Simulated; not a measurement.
# MgS: stress in a strained cell

MgS is deformed so: equal xx and yy strain of -1 %. What stress and forces result, by LAPW, PAW and all-electron datasets made for the crystal?

Computed with an electronic-structure code (DFT PBEsol, scalar-relativistic, unless a step's input says otherwise).

## 1. The structure to begin with

The structure is cubic, space group Fm-3m (No. 225). Conventional cell: a = 5.203 Å, b = 5.203 Å, c = 5.203 Å, α = 90.00°, β = 90.00°, γ = 90.00°. Mg (site symmetry m-3m) is surrounded by 6 S at 2.60 Å. S (site symmetry m-3m) has 6 Mg at 2.60 Å as nearest neighbours.

As a file:

```cif
data_structure
_symmetry_space_group_name_H-M 'P 1'
_symmetry_Int_Tables_number 1
_cell_length_a 3.6793
_cell_length_b 3.6793
_cell_length_c 3.6793
_cell_angle_alpha 60.000
_cell_angle_beta 60.000
_cell_angle_gamma 60.000
_cell_volume 35.22
loop_
_atom_site_label
_atom_site_type_symbol
_atom_site_fract_x
_atom_site_fract_y
_atom_site_fract_z
_atom_site_occupancy
Mg1 Mg 0.00000 0.00000 0.00000 1
S1 S 0.50000 0.50000 0.50000 1
```

Atoms are numbered in the order of the input: Mg1, S2.

## 2. The deformed structure

Space group Fm-3m before, I4/mmm after.

## 3. All-electron LAPW

Input file input.yaml:

```yaml
crystal:
  lattice:
    - [0.0, 2.5756335, 2.60165]
    - [2.5756335, 0.0, 2.60165]
    - [2.5756335, 2.5756335, 0.0]
  atoms:
    - { symbol: Mg, position: [0.0, 0.0, 0.0] }
    - { symbol: S, position: [0.5, 0.5, 0.5] }
kpoints:
  mp_grid: { grid: [10, 10, 10] }
  band_path:
    path:
      - [0.0, 0.0, 0.0]
      - [0.0, 0.5, 0.5]
      - [0.25, 0.75, 0.5]
      - [0.0, 0.5, 0.0]
      - [0.0, 0.0, 0.0]
      - [0.5, 0.5, 0.0]
      - [0.3725125, 0.6274875, 0.0]
      - [-0.3725125, 0.3725125, 0.0]
      - [0.0, 0.0, 0.0]
    npoints: 5
scf:
  occupations: { method: fermi_dirac, width: 0.03 }
hamiltonian:
  xc: pbesol
  pseudopotentials: { kind: all_electron, lapw: { basis_error: 0.00025 } }
output:
  forces: true
  stress: true
  eigenvalues: true
```

The run is started by

```bash
$ dft run input.yaml --threads 1 --pin off --max-ram 3072MiB --backend cpu --events-out ev --progress --plain --runs-dir out
```

Standard output (excerpt; [...] marks lines left out):

```text
LAPW: plane waves up to 7.626 Å⁻¹, error target 2.5e-4 eV per atom; small_component_spin mean_spin; Mg in spheres of 1.314 Å, 10 of its electrons in bands, Dirac shells []; S in spheres of 1.261 Å, 14 of its electrons in bands, Dirac shells []
[...]
Pseudopotentials: kind: all_electron
Pseudopotential: Mg, LAPW, valence charge 10, Koelling and Harmon's equation, gaussian nucleus
Pseudopotential: S, LAPW, valence charge 14, Koelling and Harmon's equation, gaussian nucleus
Functional definition: PBEsol
[...]
Crystal: 2 atoms, lattice volume = 34.518 Å³
Basis set: ecut = 221.60030915940655 eV, 259 PW (Γ), exchange–correlation at level 2
Bands: 16, of which v1, the nominal top of the filled ones, is band 12 counted from 1 (11 counted from 0)
Symmetry: 16 space group operations
Space group: I4/mmm (ITA 139), of the structure as read, at distance tolerance 3.3e-5 Å
k-points: 102 of 1000
[...]
SCF iter   1: F=—  HF=-16288.496018 eV  |F-HF|=—  |Δ(HF+E_count)|=         —  Δρ=3.85e-2  dr2=8.74e-1  ethr=3.64e-3  ⟨swp⟩=2.0  Hψ=11454  notcnv=0
[...]
the basis was enlarged: its passes take 496.8 KiB over the memory plan, 1 of 1 planned eigensolver slots
[...]
SCF iter   6: F=-16288.135146 eV  HF=-16288.135146 eV  |F-HF|=3.92e-8  |Δ(HF+E_count)|=   2.53e-7  Δρ=4.78e-6  dr2=6.99e-9  ethr=1.32e-9  ⟨swp⟩=2.7  Hψ=4601  notcnv=0
[...]
NSCF: frozen V_eff on 41 k-points
SCF converged after 6 iterations
Free energy (F): -16288.135146 eV
[...]
E sigma→0 (E₀):  -16288.135146 eV
Fermi energy:    8.271116 eV
[...]
--- Forces (eV/Å), atoms counted from 1 ---
  atom   1  Mg     0.00000000     0.00000000     0.00000000
  atom   2  S      0.00000000     0.00000000    -0.00000000
[...]
--- Stress (GPa, compression-positive) ---
        0.997669       0.000000       0.000000
        0.000000       0.997669       0.000000
        0.000000       0.000000      -0.155156
  P = ⅓ Tr σ = 0.6134 GPa (6.134 kbar)
--- Band table (eV; the first three rows and the last of 102) ---
  k-point 0: bands = ["-196.5244", "-141.5681", "-141.5678", "-141.5678", "-67.4172", "-34.3647", "-34.3624", "-34.3624", "-5.9062", "6.8759", "6.8759", "6.9190", "10.6430", "14.6173", "14.7223", "14.7223"]
[...]
```

It took 6.9 s on 1 thread of Intel Xeon 6975P-C (Granite Rapids), shared host; peak memory 0.4 GiB.

Read from it: pressure 0.61 GPa; gap 2.70 eV, indirect from Γ to X.

## 4. PAW on the default files

Input file input.yaml:

```yaml
crystal:
  lattice:
    - [0.0, 2.5756335, 2.60165]
    - [2.5756335, 0.0, 2.60165]
    - [2.5756335, 2.5756335, 0.0]
  atoms:
    - { symbol: Mg, position: [0.0, 0.0, 0.0] }
    - { symbol: S, position: [0.5, 0.5, 0.5] }
kpoints:
  mp_grid: { grid: [10, 10, 10] }
scf:
  occupations: { method: fermi_dirac, width: 0.03 }
hamiltonian:
  xc: pbesol
  pseudopotentials: { kind: paw }
output:
  forces: true
  stress: true
  eigenvalues: true
  efg: { contact_densities: true }
```

The run is started by

```bash
$ dft run input.yaml --threads 1 --pin off --max-ram 3072MiB --backend cpu --events-out ev --progress --plain --runs-dir out
```

Standard output (excerpt; [...] marks lines left out):

```text
[...]
Pseudopotentials: kind: paw
Pseudopotential: Mg, paw, valence charge 10, recommended cutoff 420 eV (normal)
Pseudopotential: S, paw, valence charge 6, recommended cutoff 420 eV (normal)
[... 1 set-up line as earlier in the session ...]
[...]
Crystal: 2 atoms, lattice volume = 34.518 Å³
Basis set: ecut = 420 eV, 661 PW (Γ), exchange–correlation on 50×50×50 points (8 copies of the dense FFT grid, shifted against one another)
Bands: 12, of which v1, the nominal top of the filled ones, is band 8 counted from 1 (7 counted from 0)
[... 2 set-up lines as earlier in the session ...]
k-points: 102 of 1000
[...]
SCF iter   1: F=—  HF=-2799.919426 eV  |F-HF|=—  |Δ(HF+E_count)|=         —  Δρ=3.90e-3  dr2=7.20e-3  ethr=1.77e-3  ⟨swp⟩=6.4  Hψ=7336  notcnv=0
[...]
Fermi energy:    7.948730 eV
[...]
--- Forces (eV/Å), atoms counted from 1 ---
  atom   1  Mg    -0.00000000     0.00000000    -0.00000000
  atom   2  S      0.00000000     0.00000000     0.00000000
[...]
--- Stress (GPa, compression-positive) ---
        1.019571       0.000000       0.000000
        0.000000       1.019571       0.000000
        0.000000       0.000000      -0.133594
  P = ⅓ Tr σ = 0.6352 GPa (6.352 kbar)
--- PAW observables at the nuclei: V_zz in 10²¹ V/m², potentials from the cell's mean, atoms counted from 1 ---
  atom   1  Mg V_zz =    +0.158460   η = 0.0000   by run symmetry: allowed
            electrostatic potential = -1101.025807 V   contact ρ = 7762.171824 e/Å³
  atom   2  S  V_zz =    +0.082453   η = 0.0000   by run symmetry: allowed
            electrostatic potential = -1633.518223 V   contact ρ = 19696.848935 e/Å³
--- Band table (eV; the first three rows and the last of 102) ---
  k-point 0: bands = ["-67.7097", "-34.6520", "-34.6495", "-34.6495", "-6.2284", "6.5545", "6.5545", "6.5976", "10.3207", "14.2995", "14.4043", "14.4043"]
[...]
```

Run time: 1.7 s. Hardware: 1 thread of Intel Xeon 6975P-C (Granite Rapids), shared host; peak memory 0.4 GiB.

Read from it: pressure 0.64 GPa; gap on the k mesh 2.70 eV; Vzz Mg1 0.16 (η = 0.00), S2 0.08 (η = 0.00) (10²¹ V/m²).

## 5. All-electron PAW on datasets made for the crystal

input.yaml: that of step 4 with these lines changed.

```diff
@@ -14,3 +14,3 @@
   xc: pbesol
-  pseudopotentials: { kind: paw }
+  pseudopotentials: { kind: all_electron, datasets: crystal }
 output:
```

The run is started by

```bash
$ dft run input.yaml --threads 1 --pin off --max-ram 3072MiB --backend cpu --events-out ev --progress --plain --runs-dir out
```

Standard output (excerpt; [...] marks lines left out):

```text
[...]
[... 1 set-up line as earlier in the session ...]
Pseudopotential: Mg, paw, valence charge 10, recommended cutoff 200 eV (normal), Koelling and Harmon's equation, gaussian nucleus
Pseudopotential: S, paw, valence charge 6, recommended cutoff 200 eV (normal), Koelling and Harmon's equation, gaussian nucleus
[... 1 set-up line as earlier in the session ...]
[...]
Crystal: 2 atoms, lattice volume = 34.518 Å³
Basis set: ecut = 200 eV, 231 PW (Γ), exchange–correlation on 36×36×36 points (8 copies of the dense FFT grid, shifted against one another)
Bands: 8, of which v1, the nominal top of the filled ones, is band 4 counted from 1 (3 counted from 0)
[... 2 set-up lines as earlier in the session ...]
k-points: 102 of 1000
[...]
--- Forces (eV/Å), atoms counted from 1 ---
  atom   1  Mg     0.00000000     0.00000000     0.00000000
  atom   2  S      0.00000000     0.00000000     0.00000000
[...]
--- Stress (GPa, compression-positive) ---
        0.997638       0.000000       0.000000
        0.000000       0.997638       0.000000
        0.000000       0.000000      -0.154664
  P = ⅓ Tr σ = 0.6135 GPa (6.135 kbar)
  It holds what live shells' own plane waves past their cutoff add
--- PAW observables at the nuclei: V_zz in 10²¹ V/m², potentials from the cell's mean, atoms counted from 1 ---
  atom   1  Mg V_zz =    +0.169500   η = 0.0000   by run symmetry: allowed
            electrostatic potential = -1100.033377 V   contact ρ = 7766.499822 e/Å³
  atom   2  S  V_zz =    +0.081124   η = 0.0000   by run symmetry: allowed
            electrostatic potential = -1631.950667 V   contact ρ = 19714.789360 e/Å³
--- Band table (eV; the first three rows and the last of 102) ---
  k-point 0: bands = ["-5.9062", "6.8759", "6.8759", "6.9190", "10.6431", "14.6173"]
[...]
```

Run time: 3.5 s. Hardware: 1 thread of Intel Xeon 6975P-C (Granite Rapids), shared host; peak memory 0.46 GiB.

Result: pressure 0.61 GPa; gap on the k mesh 2.70 eV; Vzz Mg1 0.17 (η = 0.00), S2 0.08 (η = 0.00) (10²¹ V/m²).

## 6. Stress and forces compared

Stress (GPa, compression positive):

```csv
method,xx,yy,zz,yz,xz,xy
LAPW,1.00,1.00,-0.16,0.00,0.00,0.00
PAW,1.02,1.02,-0.13,0.00,0.00,0.00
crystal datasets,1.00,1.00,-0.15,0.00,0.00,0.00
```

| method | pressure (GPa) | gap on the k mesh (eV) | Vzz Mg1 (10²¹ V/m²) | Vzz S2 (10²¹ V/m²) | SCF cycles, all passes |
| --- | --- | --- | --- | --- | --- |
| LAPW | 0.61 | 2.70 | – | – | 6 |
| PAW | 0.64 | 2.70 | 0.16 | 0.08 | 6 |
| crystal datasets | 0.61 | 2.70 | 0.17 | 0.08 | 7 |

## 7. Outcome

| quantity | value |
| --- | --- |
| pressure | LAPW 0.61, PAW 0.64, crystal datasets 0.61 GPa |
| largest shear or deviatoric stress (LAPW) | 0.77 GPa |

**Reading.** The largest part of the stress beyond the pressure is 0.77 GPa in size, in the zz component; the atoms are carried along and not relaxed. No run of the undeformed cell stands beside it, so the pressure holds what the given cell had before the change. PAW: stress within 0.02 GPa of LAPW. Crystal datasets: stress within 0.01 GPa of LAPW.
